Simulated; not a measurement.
# CHClGa (doublet): correlated methods under varied settings at a displaced geometry (v2)

Aim: run CHClGa (doublet) at one geometry under a spread of methods and options, and see what each costs and gives.

The runs use an electronic-structure code, Gaussian basis; the settings change from run to run.

23 further runs of the same task are left out: 2 for a known fault of the program, 7 that didn't finish, 14 set aside as unsound or not needed.

## (1) The geometry

The geometry is a PBE0/def2-TZVP stationary point (not a proven minimum) with its atoms shifted at random (size 0.100 Å). No spin-orbit coupling is included. The filled d shell of Ga may be among the frozen orbitals whatever the setting's name suggests; the logs give the count.

4 atoms, charge 0, spin multiplicity 2.

Atoms are counted from 1 here; the program's logs count them from 0.

Bond lengths: Cl1–C2 1.730 Å, C2–Ga3 2.057 Å, C2–H4 1.025 Å. Angles: Cl1–C2–Ga3 111.5°, Cl1–C2–H4 107.3°, Ga3–C2–H4 138.3°.

## (2) CCSD(T) on UHF/cc-pVDZ

The input, in.yaml:

```yaml
crystal:
  periodic: [false, false, false]
  atoms:
    - {symbol: Cl, position_ang: [0.068859, -0.210269, 1.989836]}
    - {symbol: C, position_ang: [-0.096015, 0.896278, 0.670213]}
    - {symbol: Ga, position_ang: [-0.019395, -0.074046, -1.142305]}
    - {symbol: H, position_ang: [0.063714, 1.837880, 1.041268]}
basis:
  gaussian: {orbitals: cc-pVDZ, point_charges: [{charge: 1.00, position_ang: [3.296, -0.914, -0.670]}]}
magnetization: {spin_polarized: true, initial_magnetization: 1}
correlation: {method: ccsd_t, electrons: valence, diis_vectors: 1}
```

Command:

```console
dft run in.yaml --threads 1 --pin off --events-out ev --progress --plain --max-ram 2393MiB
```

Log (excerpt; [...] marks lines left out):

```text
Functional definition: HF
  name "HF"
  cite "Fock, Z. Phys. 61, 126 (1930) doi:10.1007/BF01340294"
  parent pbe
[...]
696 factors; integrals over basis functions are off by at most 1.2e-3 eV
[...]
mean field -65882.05190306 eV, -2421.1207509790 hartree, gradient 2.1e-6 eV, S^2 0.883117; 9 other end points of the search recorded, 0 dependent functions left out
determinant -65882.05190306 eV, -2421.1207509790 hartree, with singles and doubles -65891.44464737 eV, -2421.4659279655 hartree
determinant -65880.36729380 eV, -2421.0588427304 hartree, with singles and doubles -65889.57578354 eV, -2421.3972484865 hartree
determinant -65879.54466606 eV, -2421.0286117186 hartree, with singles and doubles -65888.77661602 eV, -2421.3678796218 hartree
determinant -65879.27543455 eV, -2421.0187176430 hartree, with singles and doubles -65888.36616508 eV, -2421.3527958282 hartree
determinant -65879.01052379 eV, -2421.0089823522 hartree, with singles and doubles -65888.33912887 eV, -2421.3518022658 hartree
15 core orbitals not correlated: weight in the atoms' cores, before any rotation towards them, 1.000 or more for the frozen orbitals, at most 0.000 for the correlated occupied ones
reference -65882.05190306 eV, -2421.1207509790 hartree; 13, 12 occupied and 36, 37 virtual orbitals, 696 factors
second order -8.31157229 eV of doubles, -0.00000000 eV of singles
cycle   1  -9.39493754 eV  change   -2.2e-3 eV  update   4.0e-3
[...]
cycle  19  -9.39842876 eV  change   -8.5e-6 eV  update   2.4e-5
perturbative correction -0.30902701 eV, -0.0113565333 hartree
Total energy: -65891.75935884 eV, -2421.4774933987 hartree
```

Wall time 21 s (1 thread of Arm Neoverse V2, shared host).

From the report: ⟨S²⟩ of the determinant 0.883 (pure doublet: 0.75); correlation -9.7075 eV; T1 0.030; largest double amplitude 0.05.

## (3) CISD/cc-pVDZ

The input, in.yaml:

```yaml
crystal:
  periodic: [false, false, false]
  atoms:
    - {symbol: Cl, position_ang: [0.068859, -0.210269, 1.989836]}
    - {symbol: C, position_ang: [-0.096015, 0.896278, 0.670213]}
    - {symbol: Ga, position_ang: [-0.019395, -0.074046, -1.142305]}
    - {symbol: H, position_ang: [0.063714, 1.837880, 1.041268]}
basis:
  gaussian: {orbitals: cc-pVDZ, fitting: {mean_field: def2-universal-jkfit}}
magnetization: {spin_polarized: false, initial_magnetization: 1}
correlation: {active_space: {ras: {orbitals: [7, 1, 36], electrons: 15, max_holes: 2, max_particles: 2}, fixed_orbitals: true}}
output: {forces: true}
```

Same command.

Log (excerpt; [...] marks lines left out):

```text
Functional definition: HF
  name "HF"
  cite "Fock, Z. Phys. 61, 126 (1930) doi:10.1007/BF01340294"
  parent pbe
[...]
487 factors; integrals over basis functions are off by at most 2.1e-1 eV
[...]
mean field -65881.74072949 eV, -2421.1093155611 hartree, gradient 1.6e-6 eV, S^2 0.750000; 2 other end points of the search recorded, 0 dependent functions left out
reference -65881.74072949 eV, -2421.1093155611 hartree; 28, 27 occupied and 36, 37 virtual orbitals, 487 factors
state -65889.75782997 eV, -2421.4039385694 hartree
[...]
Total energy: -65889.75782997 eV, -2421.4039385694 hartree
Atom 0 at     0.068859    -0.210269     1.989836 Å, force     0.002291    -0.763871     0.734555 eV/Å
Atom 1 at    -0.096015     0.896278     0.670213 Å, force    -0.241119    -2.300493    -1.499135 eV/Å
Atom 2 at    -0.019395    -0.074046    -1.142305 Å, force    -0.074844    -0.023059    -0.142404 eV/Å
Atom 3 at     0.063714     1.837880     1.041268 Å, force     0.313672     3.087423     0.906984 eV/Å
Dipole moment:     0.016863     0.211956    -0.185498 e Å
```

Run time: 15 s. Hardware: 1 thread of Arm Neoverse V2, shared host.

From the report: 164,852 determinants.

## (4) CCSD/cc-pVDZ

The input, in.yaml:

```yaml
crystal:
  periodic: [false, false, false]
  atoms:
    - {symbol: Cl, position_ang: [0.068859, -0.210269, 1.989836]}
    - {symbol: C, position_ang: [-0.096015, 0.896278, 0.670213]}
    - {symbol: Ga, position_ang: [-0.019395, -0.074046, -1.142305]}
    - {symbol: H, position_ang: [0.063714, 1.837880, 1.041268]}
basis:
  gaussian: {orbitals: cc-pVDZ}
magnetization: {spin_polarized: true, initial_magnetization: 1}
hamiltonian: {xc: {name: r2SCAN}}
correlation: {method: ccsd, electrons: valence}
```

The command is unchanged.

Log (excerpt; [...] marks lines left out):

```text
Functional definition: r2SCAN
  name "r2SCAN"
  cite "Furness, Kaplan, Ning, Perdew & Sun, J. Phys. Chem. Lett. 11, 8208 (2020) doi:10.1021/acs.jpclett.0c02405"
  cite "Furness, Kaplan, Ning, Perdew & Sun, J. Phys. Chem. Lett. 11, 9248 (2020) doi:10.1021/acs.jpclett.0c03077"
  parent r2scan
[...]
696 factors; integrals over basis functions are off by at most 1.2e-3 eV
[...]
mean field -65949.28498562 eV, -2423.5915211907 hartree, gradient 8.0e-6 eV, S^2 0.760796; 3 other end points of the search recorded, 0 dependent functions left out
15 core orbitals not correlated: weight in the atoms' cores, before any rotation towards them, 1.000 or more for the frozen orbitals, at most 0.000 for the correlated occupied ones
reference -65881.14543832 eV, -2421.0874390138 hartree; 13, 12 occupied and 36, 37 virtual orbitals, 696 factors
second order -8.95326566 eV of doubles, -0.51912699 eV of singles
cycle   1  -9.61234899 eV  change   -1.6e-1 eV  update   9.4e-2
[...]
cycle  14  -10.01492939 eV  change    8.8e-6 eV  update   9.0e-6
Total energy: -65891.16036771 eV, -2421.4554808805 hartree
```

Wall time 13 s (1 thread of Arm Neoverse V2, shared host).

From the report: ⟨S²⟩ of the determinant 0.761 (pure doublet: 0.75); correlation -10.0149 eV; T1 0.017; largest double amplitude 0.07. The orbitals are Kohn-Sham ones, so correlation energy and T1 don't compare with those on Hartree-Fock orbitals.

## (5) BCCD(T)/cc-pVDZ

in.yaml, as its differences from that of step 4:

```diff
@@ -10,3 +10,4 @@
 magnetization: {spin_polarized: true, initial_magnetization: 1}
-hamiltonian: {xc: {name: r2SCAN}}
-correlation: {method: ccsd, electrons: valence}
+hamiltonian: {xc: {name: PBE}}
+correlation: {method: bccd_t, electrons: outside_noble_gas}
+accuracy: high
```

The command is unchanged.

Log (excerpt; [...] marks lines left out):

```text
Functional definition: PBE
  name "PBE"
  cite "Perdew, Burke & Ernzerhof, Phys. Rev. Lett. 77, 3865 (1996) doi:10.1103/PhysRevLett.77.3865"
  parent pbe
[...]
1392 factors; integrals over basis functions are off by at most 4.4e-9 eV
[...]
mean field -65936.71374272 eV, -2423.1295365350 hartree, gradient 3.4e-8 eV, S^2 0.754689; 2 other end points of the search recorded, 0 dependent functions left out
20 core orbitals not correlated: weight in the atoms' cores, before any rotation towards them, 0.989 or more for the frozen orbitals, at most 0.008 for the correlated occupied ones
reference -65880.81318482 eV, -2421.0752289231 hartree; 8, 7 occupied and 36, 37 virtual orbitals, 1392 factors
second order -8.46582854 eV of doubles, -0.42030096 eV of singles
cycle   1  -9.13871996 eV  change   -2.6e-1 eV  update   9.1e-2
[...]
cycle  31  -9.49515930 eV  change   4.8e-10 eV  update   1.3e-9
perturbative correction -0.27429667 eV, -0.0100802169 hartree
Total energy: -65890.58264080 eV, -2421.4342498083 hartree
```

Wall time 17 s (1 thread of Arm Neoverse V2, shared host); peak memory 0.35 GiB.

From the report: ⟨S²⟩ of the determinant 0.755 (pure doublet: 0.75); correlation -9.7695 eV; largest double amplitude 0.07.

## (6) All runs side by side

Where basis and cores are those of an earlier UCCSDT(Q)/cc-pVDZ run (-65891.0620 eV), and the state is the same kind, the miss against it is given.

| level | correlated | functions | energy (eV) | from UCCSDT(Q) (meV) | time |
| --- | --- | --- | --- | --- | --- |
| CCSD(T) on UHF/cc-pVDZ (beside a point charge) | valence | 64 | -65891.7594 |  | 21 s |
| CISD/cc-pVDZ | outside noble gas | 64 | -65889.7578 | 1304.1 | 15 s |
| CCSD/cc-pVDZ (on r2SCAN orbitals) | valence | 64 | -65891.1604 |  | 13 s |
| BCCD(T)/cc-pVDZ (on PBE orbitals) | outside noble gas | 64 | -65890.5826 | 479.3 | 17 s |

## (7) Results

| quantity | value |
| --- | --- |
| runs | 4 |
| quickest | CCSD/cc-pVDZ (on r2SCAN orbitals), 13 s |
| slowest | CCSD(T) on UHF/cc-pVDZ (beside a point charge), 21 s |

What this shows: Total energies in different bases, with other cores or another treatment of relativity can't be set against each other. The times lie within a factor of two. Among the correlated runs with a miss given, it spans +479 to +1304 meV. Cores frozen from Kohn-Sham orbitals shift the total energy.
